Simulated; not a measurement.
# RuN3 (quartet): from a generated start to a stationary point

Where does this start of RuN3 (quartet) end when it is relaxed?

Program: an electronic-structure code, Gaussian basis. Level of theory: UKS PBE0/def2-TZVP. These are calculated values, not measurements.

## Step 1: Starting geometry

4 atoms, charge 0, spin multiplicity 4.

Atoms are counted from 1 here; the program's logs count them from 0.

Bond lengths: Ru1–N2 1.662 Å, Ru1–N3 1.662 Å, Ru1–N4 1.662 Å. Angles: N2–Ru1–N3 120.0°, N2–Ru1–N4 120.0°, N3–Ru1–N4 120.0°.

The start was built by rule and, where that kept it together, relaxed with GFN2-xTB. Sticks and bond lists go by distance. No spin-orbit coupling is included. Elements past krypton take def2 core potentials. 

## Step 2: The run

The input, in.yaml:

```yaml
crystal:
  periodic: [false, false, false]
  atoms:
    - {symbol: Ru, position_ang: [0.000000, 0.000000, 0.000000]}
    - {symbol: N, position_ang: [1.662186, 0.008825, 0.001866]}
    - {symbol: N, position_ang: [-0.838734, 1.435082, -0.002925]}
    - {symbol: N, position_ang: [-0.823452, -1.443908, 0.001060]}
basis:
  gaussian: {orbitals: def2-TZVP}
magnetization: {spin_polarized: true, initial_magnetization: 3}
hamiltonian: {xc: pbe0}
relax: {f_tol: 0.004, max_steps: 80}
```

Launch:

```bash
> dft run in.yaml --threads 1 --pin off --events-out ev --progress --plain --max-ram 2176MiB
```

Output:

```text
Functional definition: PBE0
  name "PBE0"
  cite "Adamo & Barone, J. Chem. Phys. 110, 6158 (1999) doi:10.1063/1.478522"
  cite "Perdew, Burke & Ernzerhof, Phys. Rev. Lett. 77, 3865 (1996) doi:10.1103/PhysRevLett.77.3865"
  parent pbe
  parameter a = 0.25
  parameter kappa = 0.804
  parameter beta = 0.06672455060314922
  exchange = (1 - a)*pbe_x(kappa = kappa, mu = beta*pi^2/3) + a*exact_x
  correlation = pbe_c(beta = beta)
843 factors; their error is unknown
mean field evaluation 1: about -7034.2634 eV, gradient 4.5e1 eV
mean field evaluation 2: about -6988.7687 eV, gradient 1.2e2 eV
mean field evaluation 4: about -7041.0936 eV, gradient 7.6e0 eV
mean field evaluation 8: about -7041.3455 eV, gradient 1.7e-1 eV
mean field evaluation 16: about -7041.3768 eV, gradient 1.7e-1 eV
mean field evaluation 32: about -7041.2388 eV, gradient 3.7e0 eV
mean field -7041.37735602 eV, -258.7658450169 hartree, gradient 1.0e-8 eV, S^2 3.789953; 5 other end points of the search recorded, 0 dependent functions left out
the calculation of the forces begins
reference -7041.37739088 eV, -258.7658462977 hartree; 20, 17 occupied and 113, 116 virtual orbitals, 843 factors
relax step   1: F+E_penalty+E_count = -7041.37735602 eV  Δ(F+E_penalty+E_count) = +0.000e0 eV  max|allowed force component| = 3.069e0 eV/Å  Δτ_max = 0.0000 Å  (298 SCF iters, accepted)
these checks for a lower state are left out or cut short: starts, cluster_reference, orbital_swaps, neighbouring_geometries, increment
843 factors; their error is unknown
mean field evaluation 64: about -7041.5661 eV, gradient 3.0e-3 eV
mean field -7041.56609721 eV, -258.7727811275 hartree, gradient 1.8e-6 eV, S^2 3.793539; 0 other end points of the search recorded, 0 dependent functions left out
the calculation of the forces begins
reference -7041.56613204 eV, -258.7727824073 hartree; 20, 17 occupied and 113, 116 virtual orbitals, 843 factors
relax step   2: F+E_penalty+E_count = -7041.56609721 eV  Δ(F+E_penalty+E_count) = -1.887e-1 eV  max|allowed force component| = 1.760e0 eV/Å  Δτ_max = 0.0363 Å  (89 SCF iters, accepted)
these checks for a lower state are left out or cut short: starts, cluster_reference, orbital_swaps, neighbouring_geometries, increment
843 factors; their error is unknown
mean field -7041.60759610 eV, -258.7743061836 hartree, gradient 6.0e-6 eV, S^2 3.795130; 0 other end points of the search recorded, 0 dependent functions left out
the calculation of the forces begins
reference -7041.60763078 eV, -258.7743074582 hartree; 20, 17 occupied and 113, 116 virtual orbitals, 843 factors
relax step   3: F+E_penalty+E_count = -7041.60759610 eV  Δ(F+E_penalty+E_count) = -4.150e-2 eV  max|allowed force component| = 3.570e-1 eV/Å  Δτ_max = 0.0214 Å  (82 SCF iters, accepted)
these checks for a lower state are left out or cut short: starts, cluster_reference, orbital_swaps, neighbouring_geometries, increment
843 factors; their error is unknown
mean field evaluation 96: about -7041.6837 eV, gradient 1.5e-5 eV
mean field -7041.68374360 eV, -258.7771045526 hartree, gradient 1.5e-5 eV, S^2 3.831753; 0 other end points of the search recorded, 0 dependent functions left out
the calculation of the forces begins
reference -7041.68377793 eV, -258.7771058144 hartree; 20, 17 occupied and 113, 116 virtual orbitals, 843 factors
relax step   4: F+E_penalty+E_count = -7041.68374360 eV  Δ(F+E_penalty+E_count) = -7.615e-2 eV  max|allowed force component| = 7.599e-1 eV/Å  Δτ_max = 0.1213 Å  (96 SCF iters, accepted)
these checks for a lower state are left out or cut short: starts, cluster_reference, orbital_swaps, neighbouring_geometries, increment
843 factors; their error is unknown
mean field -7041.86852129 eV, -258.7838950075 hartree, gradient 1.3e-5 eV, S^2 3.969858; 0 other end points of the search recorded, 0 dependent functions left out
the calculation of the forces begins
reference -7041.86855582 eV, -258.7838962765 hartree; 20, 17 occupied and 113, 116 virtual orbitals, 843 factors
relax step   5: F+E_penalty+E_count = -7041.86852129 eV  Δ(F+E_penalty+E_count) = -1.848e-1 eV  max|allowed force component| = 1.366e0 eV/Å  Δτ_max = 0.1950 Å  (83 SCF iters, accepted)
these checks for a lower state are left out or cut short: starts, cluster_reference, orbital_swaps, neighbouring_geometries, increment
843 factors; their error is unknown
mean field evaluation 128: about -7041.9025 eV, gradient 6.3e-6 eV
mean field -7041.90253958 eV, -258.7851451567 hartree, gradient 6.3e-6 eV, S^2 4.000569; 0 other end points of the search recorded, 0 dependent functions left out
the calculation of the forces begins
reference -7041.90257486 eV, -258.7851464533 hartree; 20, 17 occupied and 113, 116 virtual orbitals, 843 factors
relax step   6: F+E_penalty+E_count = -7041.90253958 eV  Δ(F+E_penalty+E_count) = -3.402e-2 eV  max|allowed force component| = 3.698e-1 eV/Å  Δτ_max = 0.0665 Å  (79 SCF iters, accepted)
these checks for a lower state are left out or cut short: starts, cluster_reference, orbital_swaps, neighbouring_geometries, increment
843 factors; their error is unknown
mean field -7041.90743673 eV, -258.7853251237 hartree, gradient 9.9e-6 eV, S^2 3.978432; 0 other end points of the search recorded, 0 dependent functions left out
the calculation of the forces begins
reference -7041.90747176 eV, -258.7853264110 hartree; 20, 17 occupied and 113, 116 virtual orbitals, 843 factors
relax step   7: F+E_penalty+E_count = -7041.90743673 eV  Δ(F+E_penalty+E_count) = -4.897e-3 eV  max|allowed force component| = 4.107e-2 eV/Å  Δτ_max = 0.0173 Å  (74 SCF iters, accepted)
these checks for a lower state are left out or cut short: starts, cluster_reference, orbital_swaps, neighbouring_geometries, increment
843 factors; their error is unknown
mean field -7041.90759321 eV, -258.7853308742 hartree, gradient 6.7e-6 eV, S^2 3.974417; 0 other end points of the search recorded, 0 dependent functions left out
the calculation of the forces begins
reference -7041.90762819 eV, -258.7853321595 hartree; 20, 17 occupied and 113, 116 virtual orbitals, 843 factors
relax step   8: F+E_penalty+E_count = -7041.90759321 eV  Δ(F+E_penalty+E_count) = -1.565e-4 eV  max|allowed force component| = 1.167e-2 eV/Å  Δτ_max = 0.0040 Å  (78 SCF iters, accepted)
these checks for a lower state are left out or cut short: starts, cluster_reference, orbital_swaps, neighbouring_geometries, increment
843 factors; their error is unknown
mean field evaluation 160: about -7041.9076 eV, gradient 2.5e-5 eV
mean field -7041.90760007 eV, -258.7853311262 hartree, gradient 1.0e-5 eV, S^2 3.974080; 0 other end points of the search recorded, 0 dependent functions left out
the calculation of the forces begins
reference -7041.90763504 eV, -258.7853324114 hartree; 20, 17 occupied and 113, 116 virtual orbitals, 843 factors
relax step   9: F+E_penalty+E_count = -7041.90760007 eV  Δ(F+E_penalty+E_count) = -6.856e-6 eV  max|allowed force component| = 2.775e-3 eV/Å  Δτ_max = 0.0008 Å  (64 SCF iters, accepted)
843 factors; their error is unknown
mean field evaluation 192: about -7041.9076 eV, gradient 2.7e-3 eV
mean field -7041.90760007 eV, -258.7853311262 hartree, gradient 1.0e-5 eV, S^2 3.974080; 6 other end points of the search recorded, 0 dependent functions left out
the calculation of the forces begins
reference -7041.90763504 eV, -258.7853324114 hartree; 20, 17 occupied and 113, 116 virtual orbitals, 843 factors
Total energy: -7041.90763504 eV, -258.7853324114 hartree
Atom 0 at     0.044351     0.000737     0.362371 Å, force    -0.002775    -0.000011     0.002372 eV/Å
Atom 1 at     1.608669     0.008370    -0.121840 Å, force     0.000530     0.000001    -0.001399 eV/Å
Atom 2 at    -0.834236     1.450955    -0.122280 Å, force     0.001118     0.000818    -0.000488 eV/Å
Atom 3 at    -0.818784    -1.460063    -0.118250 Å, force     0.001127    -0.000808    -0.000485 eV/Å
Dipole moment:    -0.018238     0.000398     0.357527 e Å
```

It took 6 min on 1 thread of Arm Neoverse N1, shared host; peak memory 0.4 GiB.

Relaxation path:

```
step  energy from step 1 (eV)  largest force component (eV/Å)
   1                   0.0000                          3.0685
   2                  -0.1887                          1.7595
   3                  -0.2302                          0.3570
   4                  -0.3064                          0.7599
   5                  -0.4912                          1.3662
   6                  -0.5252                          0.3698
   7                  -0.5301                          0.0411
   8                  -0.5302                          0.0117
   9                  -0.5302                          0.0028
```

Bonds that changed most:

```
  bond  before (Å)  after (Å)  change (Å)
Ru1–N4       1.662      1.764      +0.101
Ru1–N3       1.662      1.764      +0.101
Ru1–N2       1.662      1.638      -0.025
```

Mulliken charges at the end point, from the report:

```
atom  value (e)
 Ru1       1.09
  N2      -0.42
  N3      -0.33
  N4      -0.33
```

At the end: Bond lengths: Ru1–N2 1.638 Å, Ru1–N3 1.764 Å, Ru1–N4 1.764 Å. Angles: N2–Ru1–N3 113.0°, N2–Ru1–N4 113.0°, N3–Ru1–N4 111.3°.

## Step 3: Summary of results

| quantity | value |
| --- | --- |
| steps | 9 |
| energy gained | 0.530 eV |
| shift from the start (rms) | 0.212 Å |
| total energy | -7041.9076 eV |
| dipole moment | 1.72 D |
| ⟨S²⟩ | 3.974 |

**Reading.** The bonds of the start are those of the end. Ru1–N4 went from 1.662 to 1.764 Å. The determinant is spin-contaminated (excess 0.22). No vibrations were run, so this is a stationary point, not a proven minimum, and this spin need not be the ground state's.
